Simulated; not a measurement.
# Lu4Pd: one candidate of a structure search, part 2 of 3

Where does this trial cell of Lu4Pd go when cell and atoms are let free?

DFT PBE, scalar-relativistic, plane waves, PAW. The steps go on from the part before.

## 3. Coarse relaxation

The input, input.yaml:

```yaml
crystal:
  lattice:
    - [-3.03058633, 3.03058633, 3.03058633]
    - [3.03058633, -3.03058633, 3.03058633]
    - [3.03058633, 3.03058633, -3.03058633]
  atoms:
    - { symbol: Lu, position: [0.0, 0.0, 0.5] }
    - { symbol: Lu, position: [0.0, 0.5, 0.0] }
    - { symbol: Lu, position: [0.5, 0.0, 0.0] }
    - { symbol: Lu, position: [0.5, 0.5, 0.5] }
    - { symbol: Pd, position: [0.0, 0.0, 0.0] }
basis:
  ecutwfc: 420
kpoints:
  mp_grid: { grid: [4, 4, 4] }
hamiltonian:
  xc: pbe
scf:
  occupations: { method: gaussian, width: 0.1 }
  lower_state_search: "off"
output:
  forces: true
  stress: true
  eigenvalues: true
relax:
  adjacent_minimum: "off"
  f_tol: 0.04
  max_steps: 70
  cell: { stress_tol: 0.4 }
```

Launch:

```
$ dft run input.yaml --threads 1 --pin off --max-ram 2560MiB --backend cpu --events-out ev --progress --plain --runs-dir out
```

Standard output:

```text
Warning: RAYON_NUM_THREADS=1 ignored (pool sized by the plan → 1); use --threads N
Engine: dft, aarch64-unknown-linux-gnu
Pseudopotentials: kind: paw
Pseudopotential: Lu, paw, valence charge 25, recommended cutoff 420 eV (normal), Lu.paw
Pseudopotential: Pd, paw, valence charge 18, recommended cutoff 420 eV (normal), Pd.paw
Functional definition: PBE
  parameter kappa = 0.804
  parameter beta = 0.06672455060314922
  exchange = pbe_x(kappa = kappa, mu = beta*pi^2/3)
  correlation = pbe_c(beta = beta)
Crystal: 5 atoms, lattice volume = 111.337 Å³
Basis set: ecut = 420 eV, 2171 PW (Γ), exchange–correlation on 72×72×72 points (8 copies of the dense FFT grid, shifted against one another)
Bands: 71, of which v1, the nominal top of the filled ones, is band 59 counted from 1 (58 counted from 0)
Symmetry: 48 space group operations
Space group: Im-3m (ITA 229), of the structure as read, at distance tolerance 4.8e-5 Å
k-points: 8 of 64
Non-local potential: Lu, projectors of the file, l = 0: 3, l = 1: 2, l = 2: 2, l = 3: 3
Non-local potential: Pd, projectors of the file, l = 0: 2, l = 1: 2, l = 2: 2, l = 3: 1
PAW form: soft (Blöchl's): semilocal exchange-correlation on the pseudo side does not see the compensation charge
PAW one-centre angular grid: Lu, 590 points (default); XC on 64 Gauss nodes
PAW one-centre angular grid: Pd, 590 points (default); XC on 64 Gauss nodes
Initial density: superposition of atomic densities (neutral atoms: chi_scale 0, normalization atom), corrected by the library's trained network
Initial wavefunctions: pseudopotential atomic-orbital guess
Functional: x = pbe(κ = 0.804, μ = 0.2195149727645171), c = pbe(β = 0.06672455060314922)
SCF iter   1: F=—  HF=-65899.849106 eV  |F-HF|=—  |Δ(HF+E_count)|=         —  Δρ=6.77e-3  dr2=1.47e-1  ethr=1.77e-3  ⟨swp⟩=6.4  Hψ=2491  notcnv=0  defer=3
preconditioner: auto → Resta (q_TF=auto, 2.755 Å⁻¹)  ε∞=9.6  [insulator: Δε(μ)=0.152 eV  Ē_g=12.131 eV  σ=0.100 eV  W_gap=0.63  n_scr=42 (ndim 8)  ℏωp=35.5 eV  f_vac=0.000  D(μ)=6.13/eV (n_scr^D=54)  ε∞_Penn≈9.6]
SCF iter   2: F=—  HF=-65899.817313 eV  |F-HF|=—  |Δ(HF+E_count)|=   3.18e-2  Δρ=4.39e-3  dr2=5.21e-2  ethr=1.24e-4  ⟨swp⟩=2.4  Hψ=1154  notcnv=0  defer=7
SCF iter   3: F=—  HF=-65899.815583 eV  |F-HF|=—  |Δ(HF+E_count)|=   1.73e-3  Δρ=3.72e-3  dr2=1.63e-2  ethr=4.42e-5  ⟨swp⟩=3.0  Hψ=1289  notcnv=0  defer=7
SCF iter   4: F=—  HF=-65899.801397 eV  |F-HF|=—  |Δ(HF+E_count)|=   1.42e-2  Δρ=7.81e-4  dr2=5.63e-4  ethr=1.38e-5  ⟨swp⟩=3.0  Hψ=1367  notcnv=0  defer=27
SCF iter   5: F=—  HF=-65899.801296 eV  |F-HF|=—  |Δ(HF+E_count)|=   1.02e-4  Δρ=3.77e-4  dr2=1.65e-4  ethr=4.77e-7  ⟨swp⟩=2.5  Hψ=1068  notcnv=0  defer=27
SCF iter   6: F=—  HF=-65899.801258 eV  |F-HF|=—  |Δ(HF+E_count)|=   3.82e-5  Δρ=1.17e-4  dr2=2.01e-5  ethr=1.40e-7  ⟨swp⟩=2.0  Hψ=935  notcnv=0  defer=27
SCF iter   7: F=—  HF=-65899.801253 eV  |F-HF|=—  |Δ(HF+E_count)|=   5.22e-6  Δρ=5.67e-5  dr2=2.66e-6  ethr=1.71e-8  ⟨swp⟩=2.5  Hψ=1030  notcnv=0  defer=27
SCF iter   8: F=—  HF=-65899.801253 eV  |F-HF|=—  |Δ(HF+E_count)|=   5.20e-8  Δρ=1.40e-5  dr2=1.85e-7  ethr=2.26e-9  ⟨swp⟩=3.0  Hψ=1028  notcnv=0  defer=27
SCF iter   9: F=-65899.801253 eV  HF=-65899.801253 eV  |F-HF|=1.43e-9  |Δ(HF+E_count)|=   3.05e-8  Δρ=3.12e-6  dr2=1.04e-8  ethr=8.47e-11  ⟨swp⟩=13.5  Hψ=3454  notcnv=0
SCF 1 converged in 9 iterations: F = -65899.801253 eV  dr2 = 1.04e-8
relax step   1: F+E_penalty+E_count = -65899.80125263 eV  Δ(F+E_penalty+E_count) = +0.000e0 eV  max|allowed force component| = 2.840e-29 eV/Å  Δτ_max = 0.0000 Å  P = +24.260 GPa  Ω = 111.337 Å³  (9 SCF iters, dr2 threshold 1.00e-7 eV, accepted)
Crystal: 5 atoms, lattice volume = 128.427 Å³
Basis set: ecut = 420 eV, 2491 PW (Γ), exchange–correlation on 72×72×72 points (8 copies of the dense FFT grid, shifted against one another)
Initial density: handed on by an earlier stage of this run
Initial wavefunctions: those handed on with the density
iter 1 solved again at ethr=2.18e-3 eV; its pass at ethr=3.10e-3 eV (dr2=2.58e0 eV) is discarded
SCF iter   1: F=—  HF=-65901.962766 eV  |F-HF|=—  |Δ(HF+E_count)|=         —  Δρ=2.98e-2  dr2=2.60e0  ethr=2.18e-3  ⟨swp⟩=1.5  Hψ=4459  notcnv=0
preconditioner: auto → Kerker (q_TF=auto, 2.690 Å⁻¹)  [metal: Δε(μ)=0.062 eV  Ē_g=12.032 eV  σ=0.100 eV  W_gap=0.33  n_scr=42 (ndim 8)  ℏωp=33.1 eV  f_vac=0.000  D(μ)=7.63/eV (n_scr^D=78)]
SCF iter   2: F=—  HF=-65901.532052 eV  |F-HF|=—  |Δ(HF+E_count)|=   4.31e-1  Δρ=1.05e-2  dr2=1.56e-1  ethr=2.18e-3  ⟨swp⟩=3.4  Hψ=1096  notcnv=0
SCF iter   3: F=—  HF=-65901.506899 eV  |F-HF|=—  |Δ(HF+E_count)|=   2.52e-2  Δρ=5.93e-3  dr2=5.44e-2  ethr=1.32e-4  ⟨swp⟩=2.6  Hψ=1178  notcnv=0
SCF iter   4: F=—  HF=-65901.493342 eV  |F-HF|=—  |Δ(HF+E_count)|=   1.36e-2  Δρ=1.46e-3  dr2=1.99e-3  ethr=4.61e-5  ⟨swp⟩=3.0  Hψ=1328  notcnv=0
SCF iter   5: F=—  HF=-65901.492229 eV  |F-HF|=—  |Δ(HF+E_count)|=   1.11e-3  Δρ=6.79e-4  dr2=3.51e-4  ethr=1.68e-6  ⟨swp⟩=3.4  Hψ=1462  notcnv=0
SCF iter   6: F=—  HF=-65901.492162 eV  |F-HF|=—  |Δ(HF+E_count)|=   6.70e-5  Δρ=3.69e-4  dr2=1.76e-4  ethr=2.97e-7  ⟨swp⟩=3.0  Hψ=1483  notcnv=0
SCF iter   7: F=—  HF=-65901.492108 eV  |F-HF|=—  |Δ(HF+E_count)|=   5.47e-5  Δρ=1.02e-4  dr2=1.89e-5  ethr=1.49e-7  ⟨swp⟩=3.0  Hψ=1441  notcnv=0
SCF iter   8: F=—  HF=-65901.492102 eV  |F-HF|=—  |Δ(HF+E_count)|=   5.35e-6  Δρ=5.20e-5  dr2=5.31e-6  ethr=1.60e-8  ⟨swp⟩=3.9  Hψ=1470  notcnv=0
SCF iter   9: F=-65901.492101 eV  HF=-65901.492102 eV  |F-HF|=3.84e-7  |Δ(HF+E_count)|=   6.31e-7  Δρ=2.09e-5  dr2=4.49e-7  ethr=4.24e-10  ⟨swp⟩=14.0  Hψ=4499  notcnv=0
SCF 2 converged in 9 iterations: F = -65901.492101 eV  dr2 = 4.49e-7
relax step   2: F+E_penalty+E_count = -65901.49210145 eV  Δ(F+E_penalty+E_count) = -1.691e0 eV  max|allowed force component| = 2.592e-28 eV/Å  Δτ_max = 0.0000 Å  P = +9.263 GPa  Ω = 128.427 Å³  energy of the carried Pulay correction = -7.091e-3 eV  (9 SCF iters, dr2 threshold 5.00e-7 eV, accepted)
Crystal: 5 atoms, lattice volume = 141.834 Å³
Basis set: ecut = 420 eV, 2779 PW (Γ), exchange–correlation on 72×72×72 points (8 copies of the dense FFT grid, shifted against one another)
iter 1 solved again at ethr=1.18e-3 eV; its pass at ethr=3.10e-3 eV (dr2=1.40e0 eV) is discarded
SCF iter   1: F=—  HF=-65902.206130 eV  |F-HF|=—  |Δ(HF+E_count)|=         —  Δρ=2.08e-2  dr2=1.41e0  ethr=1.18e-3  ⟨swp⟩=1.9  Hψ=4269  notcnv=0
preconditioner: auto → Kerker (q_TF=auto, 2.646 Å⁻¹)  [metal: Δε(μ)=0.062 eV  Ē_g=11.919 eV  σ=0.100 eV  W_gap=0.33  n_scr=42 (ndim 8)  ℏωp=31.5 eV  f_vac=0.000  D(μ)=7.33/eV (n_scr^D=78)]
SCF iter   2: F=—  HF=-65901.982653 eV  |F-HF|=—  |Δ(HF+E_count)|=   2.23e-1  Δρ=7.53e-3  dr2=7.64e-2  ethr=1.18e-3  ⟨swp⟩=2.9  Hψ=849  notcnv=0
SCF iter   3: F=—  HF=-65901.970687 eV  |F-HF|=—  |Δ(HF+E_count)|=   1.20e-2  Δρ=4.06e-3  dr2=3.74e-2  ethr=6.48e-5  ⟨swp⟩=2.6  Hψ=1128  notcnv=0  defer=2
SCF iter   4: F=—  HF=-65901.963752 eV  |F-HF|=—  |Δ(HF+E_count)|=   6.93e-3  Δρ=1.60e-3  dr2=2.10e-3  ethr=3.17e-5  ⟨swp⟩=3.1  Hψ=1482  notcnv=0  defer=3
SCF iter   5: F=—  HF=-65901.960872 eV  |F-HF|=—  |Δ(HF+E_count)|=   2.88e-3  Δρ=6.77e-4  dr2=2.48e-4  ethr=1.78e-6  ⟨swp⟩=3.0  Hψ=1478  notcnv=0  defer=7
SCF iter   6: F=—  HF=-65901.960970 eV  |F-HF|=—  |Δ(HF+E_count)|=   9.74e-5  Δρ=7.31e-4  dr2=4.93e-4  ethr=2.10e-7  ⟨swp⟩=3.0  Hψ=1492  notcnv=0  defer=7
SCF iter   7: F=—  HF=-65901.960779 eV  |F-HF|=—  |Δ(HF+E_count)|=   1.90e-4  Δρ=8.97e-5  dr2=2.73e-5  ethr=2.10e-7  ⟨swp⟩=3.0  Hψ=1232  notcnv=0  defer=8
SCF iter   8: F=—  HF=-65901.960777 eV  |F-HF|=—  |Δ(HF+E_count)|=   1.92e-6  Δρ=5.37e-5  dr2=6.13e-6  ethr=2.31e-8  ⟨swp⟩=2.8  Hψ=990  notcnv=0  defer=8
SCF iter   9: F=-65901.960776 eV  HF=-65901.960776 eV  |F-HF|=1.87e-7  |Δ(HF+E_count)|=   8.83e-7  Δρ=9.18e-6  dr2=2.97e-7  ethr=4.24e-10  ⟨swp⟩=11.5  Hψ=4147  notcnv=0
SCF 3 converged in 9 iterations: F = -65901.960776 eV  dr2 = 2.97e-7
relax step   3: F+E_penalty+E_count = -65901.96077623 eV  Δ(F+E_penalty+E_count) = -4.687e-1 eV  max|allowed force component| = 4.144e-28 eV/Å  Δτ_max = 0.0000 Å  P = +2.491 GPa  Ω = 141.834 Å³  energy of the carried Pulay correction = -1.199e-2 eV  (9 SCF iters, dr2 threshold 5.00e-7 eV, accepted)
[... 14 lines left out ...]
relax step   4: F+E_penalty+E_count = -65901.99851460 eV  Δ(F+E_penalty+E_count) = -3.774e-2 eV  max|allowed force component| = 2.504e-28 eV/Å  Δτ_max = 0.0000 Å  P = -0.933 GPa  Ω = 150.914 Å³  energy of the carried Pulay correction = -1.503e-2 eV  (9 SCF iters, dr2 threshold 5.00e-7 eV, accepted)
[... 11 lines left out ...]
relax step   5: F+E_penalty+E_count = -65902.00719409 eV  Δ(F+E_penalty+E_count) = -8.679e-3 eV  max|allowed force component| = 8.919e-29 eV/Å  Δτ_max = 0.0000 Å  P = -0.029 GPa  Ω = 148.328 Å³  energy of the carried Pulay correction = -1.418e-2 eV  (7 SCF iters, dr2 threshold 5.00e-7 eV, accepted)
Basis set: ecut = 420 eV, 2899 PW (Γ), exchange–correlation on 80×80×80 points (8 copies of the dense FFT grid, shifted against one another)
Initial wavefunctions: pseudopotential atomic-orbital guess (no wavefunctions were taken with the density)
iter 1 solved again at ethr=1.26e-7 eV; its pass at ethr=3.10e-3 eV (dr2=1.48e-4 eV) is discarded
SCF iter   1: F=—  HF=-65902.036467 eV  |F-HF|=—  |Δ(HF+E_count)|=         —  Δρ=8.52e-4  dr2=1.88e-4  ethr=1.26e-7  ⟨swp⟩=5.0  Hψ=4654  notcnv=0
preconditioner: auto → Kerker (q_TF=auto, 2.626 Å⁻¹)  [metal: Δε(μ)=0.033 eV  Ē_g=11.863 eV  σ=0.100 eV  W_gap=0.18  n_scr=42 (ndim 8)  ℏωp=30.8 eV  f_vac=0.000  D(μ)=8.53/eV (n_scr^D=78)]
SCF iter   2: F=—  HF=-65902.037046 eV  |F-HF|=—  |Δ(HF+E_count)|=   5.80e-4  Δρ=4.45e-4  dr2=1.31e-4  ethr=1.26e-7  ⟨swp⟩=2.9  Hψ=1269  notcnv=0
SCF iter   3: F=—  HF=-65902.037142 eV  |F-HF|=—  |Δ(HF+E_count)|=   9.60e-5  Δρ=2.93e-4  dr2=2.24e-5  ethr=1.11e-7  ⟨swp⟩=3.0  Hψ=1297  notcnv=0
SCF iter   4: F=—  HF=-65902.037259 eV  |F-HF|=—  |Δ(HF+E_count)|=   1.16e-4  Δρ=7.70e-5  dr2=5.23e-6  ethr=1.90e-8  ⟨swp⟩=2.4  Hψ=1126  notcnv=0
SCF iter   5: F=—  HF=-65902.037257 eV  |F-HF|=—  |Δ(HF+E_count)|=   1.77e-6  Δρ=2.14e-5  dr2=3.64e-7  ethr=4.43e-9  ⟨swp⟩=2.0  Hψ=1010  notcnv=0
SCF iter   6: F=—  HF=-65902.037257 eV  |F-HF|=—  |Δ(HF+E_count)|=   1.19e-7  Δρ=4.56e-6  dr2=3.30e-8  ethr=3.09e-10  ⟨swp⟩=2.2  Hψ=1047  notcnv=0
SCF iter   7: F=—  HF=-65902.037257 eV  |F-HF|=—  |Δ(HF+E_count)|=   1.05e-8  Δρ=1.40e-6  dr2=2.86e-9  ethr=2.71e-12  ⟨swp⟩=7.0  Hψ=3736  notcnv=0
SCF iter   8: F=-65902.037257 eV  HF=-65902.037257 eV  |F-HF|=4.95e-10  |Δ(HF+E_count)|=  9.02e-10  Δρ=5.05e-7  dr2=4.85e-10  ethr=2.42e-12  ⟨swp⟩=5.5  Hψ=2582  notcnv=0
SCF 6 converged in 8 iterations: F = -65902.037257 eV  dr2 = 4.85e-10
relax step   6: F+E_penalty+E_count = -65902.03725700 eV  Δ(F+E_penalty+E_count) = -3.006e-2 eV  max|allowed force component| = 6.816e-29 eV/Å  Δτ_max = 0.0000 Å  P = +0.240 GPa  Ω = 148.328 Å³  stress off target by 2.40e-1 GPa  SCF on the basis re-selected at this cell (its energy is not comparable with the rows above)  (8 SCF iters)
basis re-selected at this cell: Δ(F+E_penalty+E_count) = -3.006e-2 eV, ΔP = +0.269 GPa vs the last step (what re-selecting the basis moved, of the pressure what is left beyond the Pulay correction that the steps carried, after the strain that the cell walked since its last selection, with what the two solves' SCF thresholds leave and, on support functions, any second-order correction that the steps lacked; it is no measure of the basis error at this ecutwfc). The dense FFT grid was sized anew with the basis: this SCF ran on 40×40×40 points, the steps before it on 36×36×36, so part of this shift can come from that change (see relax.cell in the input reference). This SCF's stress stands 2.40e-1 GPa from its target on what of the cell is left free (relax.cell.stress_tol is 4.00e-1 GPa) and its largest allowed force component is 6.82e-29 eV/Å (relax.f_tol is 4.00e-2 eV/Å): within both
SCF converged after 8 iterations
Free energy (F): -65902.037257 eV
Harris-Foulkes:  -65902.037257 eV  (|F-HF|=4.95e-10)
Internal energy: -65901.994601 eV  (E = F + TS)
E sigma→0 (E₀):  -65902.015929 eV
Entropy (-TS):   -0.042656 eV (-8.531 meV/atom)
Fermi energy:    12.679370 eV
--- Per-component energies (eV) ---
  E_band       = -458.578504
  E_kinetic    = 2179.979256
  E_local      = -31347.404644  (includes V_loc(G=0)·N_el)
  E_nonlocal   = 2524.238229
  E_hartree    = 13173.069615
  E_xc         = -1038.016643
  E_vxc        = -1240.195803  (∫ρ·V_xc dr)
  E_paw        = -33247.830515  (= ΣΔE_a)
  E_vpaw       = 1078.664770  (= ΣTr[D̂ρ^β])
  E_aug_tail   = 0.000339  (compensation charges beyond the density's cutoff)
  E_ewald      = -18146.030239
  E_smearing   = -0.042656  (= −TS)
  E_closure    = -0.000000  (closes the sum)
  Σ components = -65902.037257   (vs F -65902.037257, Δ=0.00e0)
--- Forces (eV/Å), atoms counted from 1 ---
  atom   1  Lu     0.00000000     0.00000000    -0.00000000
  atom   2  Lu     0.00000000    -0.00000000     0.00000000
  atom   3  Lu     0.00000000     0.00000000    -0.00000000
  atom   4  Lu     0.00000000    -0.00000000     0.00000000
  atom   5  Pd    -0.00000000     0.00000000    -0.00000000
  max |Σ_I F_I| component: 1.78e-28 eV/Å
--- Stress (GPa, compression-positive) ---
        0.240071      -0.000000       0.000000
       -0.000000       0.240071      -0.000000
        0.000000       0.000000       0.240071
  P = ⅓ Tr σ = 0.2401 GPa (2.401 kbar)
--- Band table (eV; the first three rows and the last of 8) ---
  k-point 0: bands = ["-72.5977", "-44.0652", "-44.0340", "-44.0340", "-44.0340", "-38.3076", "-38.3076", "-38.3076", "-14.9265", "-14.9265", "-14.9265", "-14.8700", "-14.8700", "-14.8700", "-14.5664", "-14.5664", "-14.5664", "-14.5480", "-14.5480", "-14.4417", "6.5675", "7.1573", "7.1573", "7.1573", "7.1604", "7.1604", "7.1604", "7.1926", "7.1926", "7.1926", "7.2053", "7.2053", "7.2053", "7.2204", "7.2207", "7.2207", "7.2207", "7.2219", "7.2333", "7.2333", "7.2333", "7.2440", "7.2440", "7.2440", "7.2563", "7.2563", "7.2760", "7.2760", "7.2786", "8.3949", "8.3949", "8.3949", "8.6024", "8.6024", "10.2674", "11.6371", "11.6371", "13.0199", "13.0199", "13.0199", "13.2973", "13.2973", "14.4718", "14.4718", "14.4718", "15.3296", "15.3296", "15.3296", "16.1940", "16.1940", "16.1940"]
  k-point 1: bands = ["-72.5977", "-44.0607", "-44.0387", "-44.0342", "-44.0341", "-38.3076", "-38.3073", "-38.3070", "-14.9137", "-14.9122", "-14.8711", "-14.8471", "-14.8413", "-14.8164", "-14.6196", "-14.6122", "-14.6034", "-14.5778", "-14.5567", "-14.4795", "7.0957", "7.1595", "7.1597", "7.1633", "7.1648", "7.1668", "7.1693", "7.1841", "7.1912", "7.1954", "7.2001", "7.2019", "7.2065", "7.2107", "7.2139", "7.2139", "7.2140", "7.2231", "7.2234", "7.2254", "7.2280", "7.2405", "7.2417", "7.2438", "7.2454", "7.2470", "7.2605", "7.2628", "7.2712", "8.4786", "8.5301", "8.7238", "8.7553", "8.7825", "10.4647", "11.5000", "11.7308", "12.3787", "12.5237", "12.8518", "13.1107", "13.3492", "14.0052", "14.2987", "14.4592", "14.6123", "14.7252", "14.9475", "16.2778", "16.4118", "16.7720"]
  k-point 2: bands = ["-72.5977", "-44.0501", "-44.0496", "-44.0343", "-44.0341", "-38.3076", "-38.3070", "-38.3063", "-14.9091", "-14.9059", "-14.7782", "-14.7702", "-14.7410", "-14.7336", "-14.7107", "-14.6924", "-14.6896", "-14.6869", "-14.5310", "-14.5269", "7.1608", "7.1626", "7.1680", "7.1682", "7.1714", "7.1870", "7.1891", "7.1897", "7.1903", "7.1916", "7.1923", "7.1926", "7.1972", "7.2018", "7.2033", "7.2121", "7.2128", "7.2196", "7.2198", "7.2214", "7.2265", "7.2297", "7.2364", "7.2384", "7.2463", "7.2520", "7.2580", "7.2614", "7.9525", "8.5614", "8.8644", "8.9891", "9.1110", "9.1558", "9.4510", "11.4094", "11.6989", "11.7590", "12.6084", "12.6827", "13.2920", "13.3683", "13.6633", "13.6947", "14.5270", "14.7194", "14.7964", "15.0908", "15.1580", "15.6050", "16.1976"]
  k-point 7: bands = ["-72.5977", "-44.0500", "-44.0500", "-44.0500", "-44.0188", "-38.3063", "-38.3063", "-38.3063", "-14.9714", "-14.9714", "-14.8915", "-14.8628", "-14.8628", "-14.8628", "-14.5777", "-14.5777", "-14.5777", "-14.5066", "-14.5066", "-14.5066", "7.1365", "7.1461", "7.1475", "7.1475", "7.1590", "7.1590", "7.1836", "7.1836", "7.1836", "7.1859", "7.1859", "7.1859", "7.1915", "7.1915", "7.1915", "7.1957", "7.2243", "7.2243", "7.2243", "7.2379", "7.2379", "7.2379", "7.2606", "7.2606", "7.2606", "7.2723", "7.2723", "7.2723", "9.1252", "9.1252", "9.2657", "9.2657", "9.2657", "9.6249", "9.6249", "9.6249", "10.4964", "12.1645", "12.1645", "12.1645", "12.5051", "12.5051", "13.0368", "13.0368", "13.0368", "15.3225", "15.3225", "15.3225", "15.6281", "15.6281", "15.6281"]
--- Relaxed structure (5 steps of the walk, 5 accepted, 1 SCFs on fresh bases) ---
  F+E_penalty+E_count = -65902.03725700 eV   max|allowed force component| = 6.816e-29 eV/Å   (the final SCF, on the basis selected at the relaxed cell)
  cell:  # Å, volume = 148.3278 Å³
    - [-3.334680424264209, 3.334680424264209, 3.334680424264209]
    - [3.334680424264209, -3.334680424264209, 3.334680424264209]
    - [3.334680424264209, 3.334680424264209, -3.334680424264209]
  atoms:
    - { symbol: Lu, position: [0.0, 0.0, 0.5] }
    - { symbol: Lu, position: [0.0, 0.5, 0.0] }
    - { symbol: Lu, position: [0.5, 0.0, 0.0] }
    - { symbol: Lu, position: [0.5, 0.5, 0.5] }
    - { symbol: Pd, position: [-1.7873366334196152e-36, 2.144803960155986e-35, 1.3040937658882288e-35] }
```

Run time: 36 s. Hardware: 1 thread of Arm Neoverse V2, shared host; peak memory 0.43 GiB.

Relaxation path:

```csv
step,E - E(step 1) (eV/cell),largest force component (eV/Å),pressure (GPa),volume (Å³)
1,0.0000,0.0000,24.26,111.34
2,-1.6908,0.0000,9.26,128.43
3,-2.1595,0.0000,2.49,141.83
4,-2.1973,0.0000,-0.93,150.91
5,-2.2059,0.0000,-0.03,148.33
6,-2.2360,0.0000,0.24,148.33
```

Step 1 is the start. Step 6 repeats the geometry before it on a plane-wave basis chosen anew for that cell, so its energy need not be comparable with the rows above.

Lengths and angles in the start's conventional setting:

|  | before | after | change |
| --- | --- | --- | --- |
| a (Å) | 6.061 | 6.669 | +10.0 % |
| b (Å) | 6.061 | 6.669 | +10.0 % |
| c (Å) | 6.061 | 6.669 | +10.0 % |
| volume (Å³/atom) | 22.27 | 29.67 | +33.2 % |
| shortest distance (Å) | 2.625 | 2.888 | +10.0 % |
| space group (0.01 Å) | Im-3m | Im-3m | same |

Forces and stress were held to the start's 48 operations: a distortion of lower symmetry was not tested.

## 4. Spin check on a coarse mesh

The input, input.yaml:

```yaml
crystal:
  lattice:
    - [-3.3346804243, 3.3346804243, 3.3346804243]
    - [3.3346804243, -3.3346804243, 3.3346804243]
    - [3.3346804243, 3.3346804243, -3.3346804243]
  atoms:
    - { symbol: Lu, position: [0.0, 0.0, 0.5] }
    - { symbol: Lu, position: [0.0, 0.5, 0.0] }
    - { symbol: Lu, position: [0.5, 0.0, 0.0] }
    - { symbol: Lu, position: [0.5, 0.5, 0.5] }
    - { symbol: Pd, position: [0.0, 0.0, 0.0], spin: 1.0 }
basis:
  ecutwfc: 420
kpoints:
  mp_grid: { grid: [4, 4, 4] }
hamiltonian:
  xc: pbe
scf:
  occupations: { method: gaussian, width: 0.1 }
  lower_state_search: "off"
output:
  forces: true
  stress: true
  eigenvalues: true
  populations: true
magnetization:
  spin_polarized: true
```

Launch:

```
$ dft run input.yaml --threads 1 --pin off --max-ram 2560MiB --backend cpu --events-out ev --progress --plain --runs-dir out
```

Standard output (excerpt; [...] marks lines left out):

```text
[...]
SCF converged after 22 iterations
Magnetization: 0.0153 μB (59.0077 up, 58.9923 down)
Absolute magnetization: 0.0154 μB (∫|ρ↑−ρ↓|, with the PAW one-centre terms)
Spin contamination: 0.0000 ħ² per cell (⟨S²⟩ above its minimum at these occupations)
[...]
        0.000000       0.240030       0.000000
        0.000000       0.000000       0.240030
  P = ⅓ Tr σ = 0.2400 GPa (2.400 kbar)
--- Band table (eV; the first three rows and the last of 16) ---
[...]
--- Löwdin populations: 5 sites ---
  site symbol       q [e]    m [muB]
     0     Lu     25.0424     0.0034
     1     Lu     25.0424     0.0034
     2     Lu     25.0424     0.0034
     3     Lu     25.0424     0.0034
     4     Pd     17.1726    -0.0000
  spilling = 0.005573 (of n_electrons = 118.000000)
```

It took 28 s on 1 thread of Arm Neoverse V2, shared host; peak memory 0.51 GiB.

Per atom:

```csv
atom,Löwdin electrons
Lu1,25.04
Lu2,25.04
Lu3,25.04
Lu4,25.04
Pd5,17.17
```

The Löwdin counts miss 0.66 of the 118 electrons, which the atomic orbitals do not span, so they are no charges.

The same cell is solved with trial moments on Pd. The largest site moment that stays is 0.00 μB and the cell's total 0.02 μB. The workflow keeps spin only above 0.25 μB on a site, so the next run goes without spin.

(Part 2 of 3 ends here.)
